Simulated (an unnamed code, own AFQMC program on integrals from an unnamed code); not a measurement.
# C3H8ClGa+ (doublet): AFQMC on the coupled-cluster ladder as a vertical ion, def2-SVP

How near does AFQMC come to the top of the ladder for C3H8ClGa+ (doublet)?

Computed with the unnamed code, Gaussian basis, and an in-house AFQMC program on its integrals; all values are calculated. Level: def2-SVP, frozen cores.

The runs, in order: PBE (unrestricted); CCSD(T) on UHF; r2SCAN (unrestricted); PBE0 (unrestricted); CCSD(T) on UHF; CCSD(T) on UHF; B3LYP (unrestricted); MP2 on UHF; PBE (unrestricted); r2SCAN (unrestricted); wB97M-V (unrestricted); PBE0 (unrestricted); B3LYP (unrestricted); B2PLYP (unrestricted); wB97M-V (unrestricted); B2PLYP (unrestricted); Phaseless AFQMC, CISD trial on UHF.

19 further runs of the same task are left out: 3 that didn't finish, 16 set aside as unsound or not needed.

## Step 1: What is computed

The geometry is that of the parent species, a PBE0/def2-SVP stationary point (not a proven minimum); the ion is not relaxed. No spin-orbit coupling is included. The filled d shell of Ga may be among the frozen orbitals whatever the setting's name suggests; the logs give the count.

13 atoms, charge 1, spin multiplicity 2.

Atoms are counted from 1 here; the program's logs count them from 0.

Bond lengths: C1–C2 1.526 Å, C1–H6 1.100 Å, C1–H7 1.102 Å, C1–H8 1.104 Å, C2–C3 1.528 Å, C2–Ga4 1.978 Å, C2–H9 1.109 Å, C3–H10 1.102 Å, C3–H11 1.103 Å, C3–H12 1.104 Å, Ga4–Cl5 2.172 Å, Ga4–H13 1.567 Å. Angles: C2–C1–H6 112.1°, C2–C1–H7 111.6°, C2–C1–H8 110.9°, H6–C1–H7 107.1°, H6–C1–H8 107.9°, H7–C1–H8 107.0°, C1–C2–C3 112.8°, C1–C2–Ga4 112.9°, C1–C2–H9 108.1°, C3–C2–Ga4 111.8°, C3–C2–H9 108.0°, Ga4–C2–H9 102.4°, C2–C3–H10 112.6°, C2–C3–H11 111.7°, C2–C3–H12 111.0°, H10–C3–H11 107.3°, H10–C3–H12 107.2°, H11–C3–H12 106.7° and more.

## Step 2: PBE (unrestricted)

The input, in.yaml:

```yaml
crystal:
  periodic: [false, false, false]
  atoms:
    - {symbol: C, position_ang: [-1.311963, -0.612418, 0.037149]}
    - {symbol: C, position_ang: [0.005366, 0.069165, 0.396264]}
    - {symbol: C, position_ang: [1.194653, -0.890025, 0.373349]}
    - {symbol: Ga, position_ang: [0.350234, 1.694141, -0.677738]}
    - {symbol: Cl, position_ang: [-1.402542, 2.724908, -1.439891]}
    - {symbol: H, position_ang: [-2.160714, 0.087236, 0.061140]}
    - {symbol: H, position_ang: [-1.279882, -1.049148, -0.974638]}
    - {symbol: H, position_ang: [-1.532619, -1.437051, 0.737241]}
    - {symbol: H, position_ang: [-0.086374, 0.477848, 1.422602]}
    - {symbol: H, position_ang: [2.137057, -0.401669, 0.668464]}
    - {symbol: H, position_ang: [1.349921, -1.323740, -0.628580]}
    - {symbol: H, position_ang: [1.033934, -1.735715, 1.064682]}
    - {symbol: H, position_ang: [1.702939, 2.396467, -1.040045]}
basis:
  gaussian: {orbitals: def2-SVP}
total_charge: 1
magnetization: {spin_polarized: true, initial_magnetization: 1}
hamiltonian: {xc: {name: PBE}}
output: {orbitals: {seedname: orbitals}}
```

Command:

```bash
dft run in.yaml --threads 1 --pin off --events-out ev --progress --plain --max-ram 5632MiB --backend cpu
```

Standard output:

```text
Functional definition: PBE
  name "PBE"
  cite "Perdew, Burke & Ernzerhof, Phys. Rev. Lett. 77, 3865 (1996) doi:10.1103/PhysRevLett.77.3865"
  parent pbe
  parameter kappa = 0.804
  parameter beta = 0.06672455060314922
  exchange = pbe_x(kappa = kappa, mu = beta*pi^2/3)
  correlation = pbe_c(beta = beta)
1488 factors; their error is unknown
mean field evaluation 1: about -68079.4822 eV, gradient 6.7e1 eV
mean field evaluation 2: about -67874.2593 eV, gradient 1.6e2 eV
mean field evaluation 4: about -68100.0071 eV, gradient 2.3e1 eV
mean field evaluation 8: about -68103.8932 eV, gradient 8.9e-1 eV
mean field evaluation 16: about -68103.8286 eV, gradient 4.5e-3 eV
mean field evaluation 32: about -68103.7331 eV, gradient 3.3e0 eV
mean field -68103.82863568 eV, -2502.7695399281 hartree, gradient 2.8e-5 eV, S^2 0.752586; 3 other end points of the search recorded, 0 dependent functions left out
reference -68103.82867946 eV, -2502.7695415370 hartree; 37, 36 occupied and 95, 96 virtual orbitals, 1488 factors
Total energy: -68103.82867946 eV, -2502.7695415370 hartree
```

Run time: 9 s. Hardware: 1 thread of AMD EPYC 7R13 (Zen 3), shared host; peak memory 2.7 GiB.

From the report: ⟨S²⟩ of the determinant 0.753 (pure doublet: 0.75).

## Step 3: CCSD(T) on UHF

in.yaml: that of step 2 with these lines changed.

```diff
@@ -20,3 +20,2 @@
 magnetization: {spin_polarized: true, initial_magnetization: 1}
-hamiltonian: {xc: {name: PBE}}
-output: {orbitals: {seedname: orbitals}}
+correlation: {method: ccsd_t, electrons: outside_noble_gas, hamiltonian_folder: ham}
```

Command:

```bash
dft run in.yaml --threads 1 --pin off --events-out ev --progress --plain --max-ram 16896MiB --backend cuda --devices 0, --max-vram 18GiB
```

Standard output:

```text
Functional definition: HF
  name "HF"
  cite "Fock, Z. Phys. 61, 126 (1930) doi:10.1007/BF01340294"
  parent pbe
  exchange = exact_x
  correlation = 0
1338 factors; integrals over basis functions are off by at most 1.4e-3 eV
mean field evaluation 1: about -68030.0081 eV, gradient 2.8e1 eV
mean field evaluation 2: about -68030.0125 eV, gradient 2.8e1 eV
mean field evaluation 4: about -68035.1452 eV, gradient 3.2e0 eV
mean field evaluation 8: about -68035.3669 eV, gradient 2.7e-1 eV
mean field evaluation 16: about -68034.1584 eV, gradient 1.4e1 eV
mean field evaluation 32: about -68034.5614 eV, gradient 1.0e0 eV
mean field evaluation 64: about -68034.0893 eV, gradient 4.6e-3 eV
mean field evaluation 96: about -68034.4696 eV, gradient 2.0e0 eV
mean field evaluation 128: about -68034.2155 eV, gradient 3.5e0 eV
mean field -68035.37198422 eV, -2500.2538043887 hartree, gradient 3.2e-6 eV, S^2 0.769358; 5 other end points of the search recorded, 0 dependent functions left out
determinant -68035.37198422 eV, -2500.2538043887 hartree, with singles and doubles -68053.79454513 eV, -2500.9308210150 hartree
determinant -68034.08928727 eV, -2500.2066661452 hartree, with singles and doubles -68052.34941548 eV, -2500.8777134798 hartree
22 core orbitals not correlated: weight in the atoms' cores, before any rotation towards them, 0.982 or more for the frozen orbitals, at most 0.015 for the correlated occupied ones
reference -68035.37198422 eV, -2500.2538043887 hartree; 15, 14 occupied and 95, 96 virtual orbitals, 1338 factors
second order -16.57478542 eV of doubles, -0.00000000 eV of singles
cycle   1  -18.42376315 eV  change   -1.2e-3 eV  update   7.3e-3
cycle   2  -18.42654984 eV  change   -2.8e-3 eV  update   5.2e-3
cycle   3  -18.42749583 eV  change   -9.5e-4 eV  update   5.2e-3
cycle   4  -18.42979611 eV  change   -2.3e-3 eV  update   1.4e-3
cycle   5  -18.43182676 eV  change   -2.0e-3 eV  update   7.1e-4
cycle   6  -18.43237673 eV  change   -5.5e-4 eV  update   2.8e-4
cycle   7  -18.43209109 eV  change    2.9e-4 eV  update   1.6e-4
cycle   8  -18.43177109 eV  change    3.2e-4 eV  update   8.7e-5
cycle   9  -18.43179326 eV  change   -2.2e-5 eV  update   5.6e-5
cycle  10  -18.43186598 eV  change   -7.3e-5 eV  update   2.7e-5
cycle  11  -18.43188326 eV  change   -1.7e-5 eV  update   1.3e-5
perturbative correction -0.56381991 eV, -0.0207199993 hartree
Total energy: -68054.36768738 eV, -2500.9518836041 hartree
```

Wall time 10 s (1 × NVIDIA H100 80GB HBM3 with 1 thread of AMD EPYC 7R13 (Zen 3), shared host); peak host memory 2.7 GiB.

From the report: ⟨S²⟩ of the determinant 0.769 (pure doublet: 0.75); correlation -18.9957 eV; T1 0.024; largest double amplitude 0.03.

This run also writes the integrals to the folder ham.

## Step 4: r2SCAN (unrestricted)

in.yaml: that of step 3 with these lines changed.

```diff
@@ -20,2 +20,2 @@
 magnetization: {spin_polarized: true, initial_magnetization: 1}
-correlation: {method: ccsd_t, electrons: outside_noble_gas, hamiltonian_folder: ham}
+hamiltonian: {xc: {name: r2SCAN}}
```

Command:

```bash
dft run in.yaml --threads 1 --pin off --events-out ev --progress --plain --max-ram 5632MiB --backend cpu
```

Standard output:

```text
Functional definition: r2SCAN
  name "r2SCAN"
  cite "Furness, Kaplan, Ning, Perdew & Sun, J. Phys. Chem. Lett. 11, 8208 (2020) doi:10.1021/acs.jpclett.0c02405"
  cite "Furness, Kaplan, Ning, Perdew & Sun, J. Phys. Chem. Lett. 11, 9248 (2020) doi:10.1021/acs.jpclett.0c03077"
  parent r2scan
  parameter k0 = 0.174
  parameter k1 = 0.065
  parameter a1 = 4.9479
  exchange = r2scan_x(k0 = k0, k1 = k1, a1 = a1)
  correlation = r2scan_c
1488 factors; their error is unknown
mean field evaluation 1: about -68098.3195 eV, gradient 6.0e1 eV
mean field evaluation 2: about -67939.1637 eV, gradient 1.5e2 eV
mean field evaluation 4: about -68115.7829 eV, gradient 2.0e1 eV
mean field evaluation 8: about -68118.5828 eV, gradient 8.7e-1 eV
mean field evaluation 16: about -68118.5157 eV, gradient 3.7e-3 eV
mean field evaluation 32: about -68117.6066 eV, gradient 2.2e0 eV
mean field -68118.51567117 eV, -2503.3092785273 hartree, gradient 2.0e-5 eV, S^2 0.756142; 3 other end points of the search recorded, 0 dependent functions left out
reference -68118.51568477 eV, -2503.3092790272 hartree; 37, 36 occupied and 95, 96 virtual orbitals, 1488 factors
Total energy: -68118.51568477 eV, -2503.3092790272 hartree
```

Run time: 22 s. Hardware: 1 thread of AMD EPYC 7R13 (Zen 3), shared host; peak memory 2.7 GiB.

From the report: ⟨S²⟩ of the determinant 0.756 (pure doublet: 0.75).

## Step 5: PBE0 (unrestricted)

in.yaml: that of step 4 with these lines changed.

```diff
@@ -20,2 +20,3 @@
 magnetization: {spin_polarized: true, initial_magnetization: 1}
-hamiltonian: {xc: {name: r2SCAN}}
+hamiltonian: {xc: {name: PBE0}}
+output: {orbitals: {seedname: orbitals}}
```

Same command.

Standard output:

```text
Functional definition: PBE0
  name "PBE0"
  cite "Adamo & Barone, J. Chem. Phys. 110, 6158 (1999) doi:10.1063/1.478522"
  cite "Perdew, Burke & Ernzerhof, Phys. Rev. Lett. 77, 3865 (1996) doi:10.1103/PhysRevLett.77.3865"
  parent pbe
  parameter a = 0.25
  parameter kappa = 0.804
  parameter beta = 0.06672455060314922
  exchange = (1 - a)*pbe_x(kappa = kappa, mu = beta*pi^2/3) + a*exact_x
  correlation = pbe_c(beta = beta)
1338 factors; integrals over basis functions are off by at most 1.4e-3 eV
mean field evaluation 1: about -68090.2337 eV, gradient 5.4e1 eV
mean field evaluation 2: about -68006.3011 eV, gradient 1.2e2 eV
mean field evaluation 4: about -68104.2421 eV, gradient 1.8e1 eV
mean field evaluation 8: about -68106.2680 eV, gradient 4.9e-1 eV
mean field evaluation 16: about -68106.4264 eV, gradient 6.7e-3 eV
mean field -68106.42638529 eV, -2502.8650054656 hartree, gradient 5.2e-5 eV, S^2 0.757358; 2 other end points of the search recorded, 0 dependent functions left out
reference -68106.42641766 eV, -2502.8650066552 hartree; 37, 36 occupied and 95, 96 virtual orbitals, 1338 factors
Total energy: -68106.42641766 eV, -2502.8650066552 hartree
```

Wall time 11 s (1 thread of AMD EPYC 7R13 (Zen 3), shared host); peak memory 2.7 GiB.

From the report: ⟨S²⟩ of the determinant 0.757 (pure doublet: 0.75).

## Step 6: CCSD(T) on UHF

in.yaml: that of step 5 with these lines changed.

```diff
@@ -17,6 +17,5 @@
 basis:
-  gaussian: {orbitals: def2-SVP}
+  gaussian: {orbitals: def2-TZVPP}
 total_charge: 1
 magnetization: {spin_polarized: true, initial_magnetization: 1}
-hamiltonian: {xc: {name: PBE0}}
-output: {orbitals: {seedname: orbitals}}
+correlation: {method: ccsd_t, electrons: outside_noble_gas}
```

Command:

```bash
dft run in.yaml --threads 1 --pin off --events-out ev --progress --plain --max-ram 16896MiB --backend cuda --devices 0, --max-vram 18GiB
```

Standard output:

```text
Functional definition: HF
  name "HF"
  cite "Fock, Z. Phys. 61, 126 (1930) doi:10.1007/BF01340294"
  parent pbe
  exchange = exact_x
  correlation = 0
1739 factors; integrals over basis functions are off by at most 1.1e-3 eV
mean field evaluation 1: about -68042.8804 eV, gradient 3.4e1 eV
mean field evaluation 2: about -68042.8841 eV, gradient 3.4e1 eV
mean field evaluation 4: about -68049.6579 eV, gradient 3.9e0 eV
mean field evaluation 8: about -68049.9833 eV, gradient 3.9e-1 eV
mean field evaluation 16: about -68049.9933 eV, gradient 2.2e-6 eV
mean field evaluation 32: about -68049.3869 eV, gradient 6.0e0 eV
mean field evaluation 64: about -68048.6785 eV, gradient 1.9e-2 eV
mean field evaluation 96: about -68049.0306 eV, gradient 2.1e0 eV
mean field evaluation 128: about -68048.8537 eV, gradient 3.1e0 eV
mean field -68049.99326781 eV, -2500.7911266498 hartree, gradient 2.2e-6 eV, S^2 0.769938; 5 other end points of the search recorded, 0 dependent functions left out
determinant -68049.99326781 eV, -2500.7911266498 hartree, with singles and doubles -68072.80970646 eV, -2501.6296153046 hartree
determinant -68048.67854026 eV, -2500.7428113035 hartree, with singles and doubles -68071.28887930 eV, -2501.5737259373 hartree
22 core orbitals not correlated: weight in the atoms' cores, before any rotation towards them, 0.979 or more for the frozen orbitals, at most 0.018 for the correlated occupied ones
reference -68049.99326781 eV, -2500.7911266498 hartree; 15, 14 occupied and 258, 259 virtual orbitals, 1739 factors
second order -20.76509882 eV of doubles, -0.00000000 eV of singles
cycle   1  -22.47819016 eV  change    -1.5e0 eV  update   3.1e-2
cycle   2  -22.52556705 eV  change   -4.7e-2 eV  update   8.6e-3
cycle   3  -22.52776363 eV  change   -2.2e-3 eV  update   6.0e-3
cycle   4  -22.53083609 eV  change   -3.1e-3 eV  update   3.8e-3
cycle   5  -22.53339592 eV  change   -2.6e-3 eV  update   3.2e-3
cycle   6  -22.53498061 eV  change   -1.6e-3 eV  update   1.6e-3
cycle   7  -22.53544478 eV  change   -4.6e-4 eV  update   9.3e-4
cycle   8  -22.53520112 eV  change    2.4e-4 eV  update   3.5e-4
cycle   9  -22.53508200 eV  change    1.2e-4 eV  update   2.0e-4
cycle  10  -22.53493840 eV  change    1.4e-4 eV  update   8.2e-5
cycle  11  -22.53496480 eV  change   -2.6e-5 eV  update   5.5e-5
cycle  12  -22.53497668 eV  change   -1.2e-5 eV  update   3.4e-5
perturbative correction -0.93189069 eV, -0.0342463513 hartree
Total energy: -68073.46013518 eV, -2501.6535181192 hartree
```

It took 38 s on 1 × NVIDIA H100 80GB HBM3 with 1 thread of AMD EPYC 7R13 (Zen 3), shared host; peak host memory 2.7 GiB.

From the report: ⟨S²⟩ of the determinant 0.770 (pure doublet: 0.75); correlation -23.4669 eV; T1 0.021; largest double amplitude 0.02.

## Step 7: CCSD(T) on UHF

in.yaml: that of step 6 with these lines changed.

```diff
@@ -17,3 +17,3 @@
 basis:
-  gaussian: {orbitals: def2-TZVPP}
+  gaussian: {orbitals: "def2-QZVPP.json"}
 total_charge: 1
```

The command is unchanged.

Standard output:

```text
Functional definition: HF
  name "HF"
  cite "Fock, Z. Phys. 61, 126 (1930) doi:10.1007/BF01340294"
  parent pbe
  exchange = exact_x
  correlation = 0
Error: with its integrals the run needs 33.94 GiB of memory, and 16.50 GiB are given
refused for memory
```

Run time: 1.1 s. Hardware: 1 × NVIDIA H100 80GB HBM3 with 1 thread of AMD EPYC 7R13 (Zen 3), shared host; peak host memory 2.7 GiB.

The run was refused for memory; it gives no energy for the table.

## Step 8: B3LYP (unrestricted)

in.yaml: that of step 7 with these lines changed.

```diff
@@ -17,5 +17,5 @@
 basis:
-  gaussian: {orbitals: "def2-QZVPP.json"}
+  gaussian: {orbitals: def2-SVP}
 total_charge: 1
 magnetization: {spin_polarized: true, initial_magnetization: 1}
-correlation: {method: ccsd_t, electrons: outside_noble_gas}
+hamiltonian: {xc: {name: B3LYP}}
```

Command:

```bash
dft run in.yaml --threads 1 --pin off --events-out ev --progress --plain --max-ram 5632MiB --backend cpu
```

Standard output:

```text
Functional definition: B3LYP
  name "B3LYP"
  cite "Stephens, Devlin, Chabalowski & Frisch, J. Phys. Chem. 98, 11623 (1994) doi:10.1021/j100096a001"
  cite "Becke, Phys. Rev. A 38, 3098 (1988) doi:10.1103/PhysRevA.38.3098"
  cite "Lee, Yang & Parr, Phys. Rev. B 37, 785 (1988) doi:10.1103/PhysRevB.37.785"
  cite "Vosko, Wilk & Nusair, Can. J. Phys. 58, 1200 (1980) doi:10.1139/p80-159"
  parameter a0 = 0.2
  parameter ax = 0.72
  parameter ac = 0.81
  exchange = (1 - a0 - ax)*slater_x + ax*b88_x + a0*exact_x
  correlation = (1 - ac)*vwn_rpa_c + ac*lyp_c
1338 factors; integrals over basis functions are off by at most 1.4e-3 eV
mean field evaluation 1: about -68104.3460 eV, gradient 5.9e1 eV
mean field evaluation 2: about -67984.1271 eV, gradient 1.4e2 eV
mean field evaluation 4: about -68120.2467 eV, gradient 2.1e1 eV
mean field evaluation 8: about -68123.1165 eV, gradient 5.0e-1 eV
mean field evaluation 16: about -68123.2430 eV, gradient 6.2e-3 eV
mean field -68123.24297958 eV, -2503.4830039069 hartree, gradient 4.5e-5 eV, S^2 0.756483; 2 other end points of the search recorded, 0 dependent functions left out
reference -68123.24326766 eV, -2503.4830144937 hartree; 37, 36 occupied and 95, 96 virtual orbitals, 1338 factors
Total energy: -68123.24326766 eV, -2503.4830144937 hartree
```

It took 11 s on 1 thread of AMD EPYC 7R13 (Zen 3), shared host; peak memory 2.7 GiB.

From the report: ⟨S²⟩ of the determinant 0.756 (pure doublet: 0.75).

## Step 9: MP2 on UHF

in.yaml: that of step 8 with these lines changed.

```diff
@@ -17,5 +17,5 @@
 basis:
-  gaussian: {orbitals: def2-SVP}
+  gaussian: {orbitals: "def2-QZVPP.json"}
 total_charge: 1
 magnetization: {spin_polarized: true, initial_magnetization: 1}
-hamiltonian: {xc: {name: B3LYP}}
+correlation: {method: mp2, electrons: outside_noble_gas}
```

Command:

```bash
dft run in.yaml --threads 1 --pin off --events-out ev --progress --plain --max-ram 16896MiB --backend cuda --devices 0, --max-vram 18GiB
```

Standard output:

```text
Functional definition: HF
  name "HF"
  cite "Fock, Z. Phys. 61, 126 (1930) doi:10.1007/BF01340294"
  parent pbe
  exchange = exact_x
  correlation = 0
3424 factors; integrals over basis functions are off by at most 9.6e-4 eV
mean field evaluation 1: about -68043.5194 eV, gradient 3.6e1 eV
mean field evaluation 2: about -68043.5243 eV, gradient 3.6e1 eV
mean field evaluation 4: about -68051.1932 eV, gradient 4.3e0 eV
mean field evaluation 8: about -68051.5853 eV, gradient 4.9e-1 eV
mean field evaluation 16: about -68051.6011 eV, gradient 1.0e-5 eV
mean field evaluation 32: about -68051.5800 eV, gradient 1.3e0 eV
mean field evaluation 64: about -68051.5989 eV, gradient 1.8e-1 eV
mean field -68051.60110060 eV, -2500.8502134150 hartree, gradient 2.0e-6 eV, S^2 0.769345; 4 other end points of the search recorded, 0 dependent functions left out
22 core orbitals not correlated: weight in the atoms' cores, before any rotation towards them, 0.978 or more for the frozen orbitals, at most 0.018 for the correlated occupied ones
reference -68051.60110060 eV, -2500.8502134150 hartree; 15, 14 occupied and 533, 534 virtual orbitals, 3424 factors
second order -22.25480753 eV of doubles, -0.00000000 eV of singles
Total energy: -68073.85590813 eV, -2501.6680625068 hartree
```

Run time: 24 s. Hardware: 1 × NVIDIA H100 80GB HBM3 with 1 thread of AMD EPYC 7R13 (Zen 3), shared host; peak host memory 2.7 GiB.

From the report: ⟨S²⟩ of the determinant 0.769 (pure doublet: 0.75).

## Step 10: PBE (unrestricted)

in.yaml: that of step 9 with these lines changed.

```diff
@@ -17,5 +17,6 @@
 basis:
-  gaussian: {orbitals: "def2-QZVPP.json"}
+  gaussian: {orbitals: def2-TZVP}
 total_charge: 1
 magnetization: {spin_polarized: true, initial_magnetization: 1}
-correlation: {method: mp2, electrons: outside_noble_gas}
+hamiltonian: {xc: {name: PBE}}
+output: {orbitals: {seedname: orbitals}}
```

Launched as before.

Standard output:

```text
Functional definition: PBE
  name "PBE"
  cite "Perdew, Burke & Ernzerhof, Phys. Rev. Lett. 77, 3865 (1996) doi:10.1103/PhysRevLett.77.3865"
  parent pbe
  parameter kappa = 0.804
  parameter beta = 0.06672455060314922
  exchange = pbe_x(kappa = kappa, mu = beta*pi^2/3)
  correlation = pbe_c(beta = beta)
1516 factors; their error is unknown
mean field evaluation 1: about -68088.8286 eV, gradient 7.8e1 eV
mean field evaluation 2: about -67855.8509 eV, gradient 1.8e2 eV
mean field evaluation 4: about -68113.0978 eV, gradient 3.1e1 eV
mean field evaluation 8: about -68118.4314 eV, gradient 1.6e0 eV
mean field evaluation 16: about -68118.4033 eV, gradient 2.4e-2 eV
mean field evaluation 32: about -68116.4003 eV, gradient 5.0e0 eV
mean field -68118.40328807 eV, -2503.3051485243 hartree, gradient 8.7e-5 eV, S^2 0.752898; 4 other end points of the search recorded, 0 dependent functions left out
reference -68118.40333291 eV, -2503.3051501722 hartree; 37, 36 occupied and 189, 190 virtual orbitals, 1516 factors
Total energy: -68118.40333291 eV, -2503.3051501722 hartree
```

Run time: 8.5 s. Hardware: 1 × NVIDIA H100 80GB HBM3 with 1 thread of AMD EPYC 7R13 (Zen 3), shared host; peak host memory 2.7 GiB.

From the report: ⟨S²⟩ of the determinant 0.753 (pure doublet: 0.75).

## Step 11: r2SCAN (unrestricted)

in.yaml: that of step 10 with these lines changed.

```diff
@@ -20,3 +20,2 @@
 magnetization: {spin_polarized: true, initial_magnetization: 1}
-hamiltonian: {xc: {name: PBE}}
-output: {orbitals: {seedname: orbitals}}
+hamiltonian: {xc: {name: r2SCAN}}
```

The command is unchanged.

Standard output:

```text
Functional definition: r2SCAN
  name "r2SCAN"
  cite "Furness, Kaplan, Ning, Perdew & Sun, J. Phys. Chem. Lett. 11, 8208 (2020) doi:10.1021/acs.jpclett.0c02405"
  cite "Furness, Kaplan, Ning, Perdew & Sun, J. Phys. Chem. Lett. 11, 9248 (2020) doi:10.1021/acs.jpclett.0c03077"
  parent r2scan
  parameter k0 = 0.174
  parameter k1 = 0.065
  parameter a1 = 4.9479
  exchange = r2scan_x(k0 = k0, k1 = k1, a1 = a1)
  correlation = r2scan_c
1516 factors; their error is unknown
mean field evaluation 1: about -68108.0572 eV, gradient 7.0e1 eV
mean field evaluation 2: about -67923.1809 eV, gradient 1.6e2 eV
mean field evaluation 4: about -68129.2028 eV, gradient 2.5e1 eV
mean field evaluation 8: about -68132.9657 eV, gradient 1.2e0 eV
mean field evaluation 16: about -68132.9277 eV, gradient 3.9e-3 eV
mean field evaluation 32: about -68132.0119 eV, gradient 2.3e0 eV
mean field -68132.92769663 eV, -2503.8389106942 hartree, gradient 7.5e-5 eV, S^2 0.756772; 3 other end points of the search recorded, 0 dependent functions left out
reference -68132.92771229 eV, -2503.8389112696 hartree; 37, 36 occupied and 189, 190 virtual orbitals, 1516 factors
Total energy: -68132.92771229 eV, -2503.8389112696 hartree
```

It took 8.5 s on 1 × NVIDIA H100 80GB HBM3 with 1 thread of AMD EPYC 7R13 (Zen 3), shared host; peak host memory 2.7 GiB.

From the report: ⟨S²⟩ of the determinant 0.757 (pure doublet: 0.75).

(Part 1 of 2 ends here.)
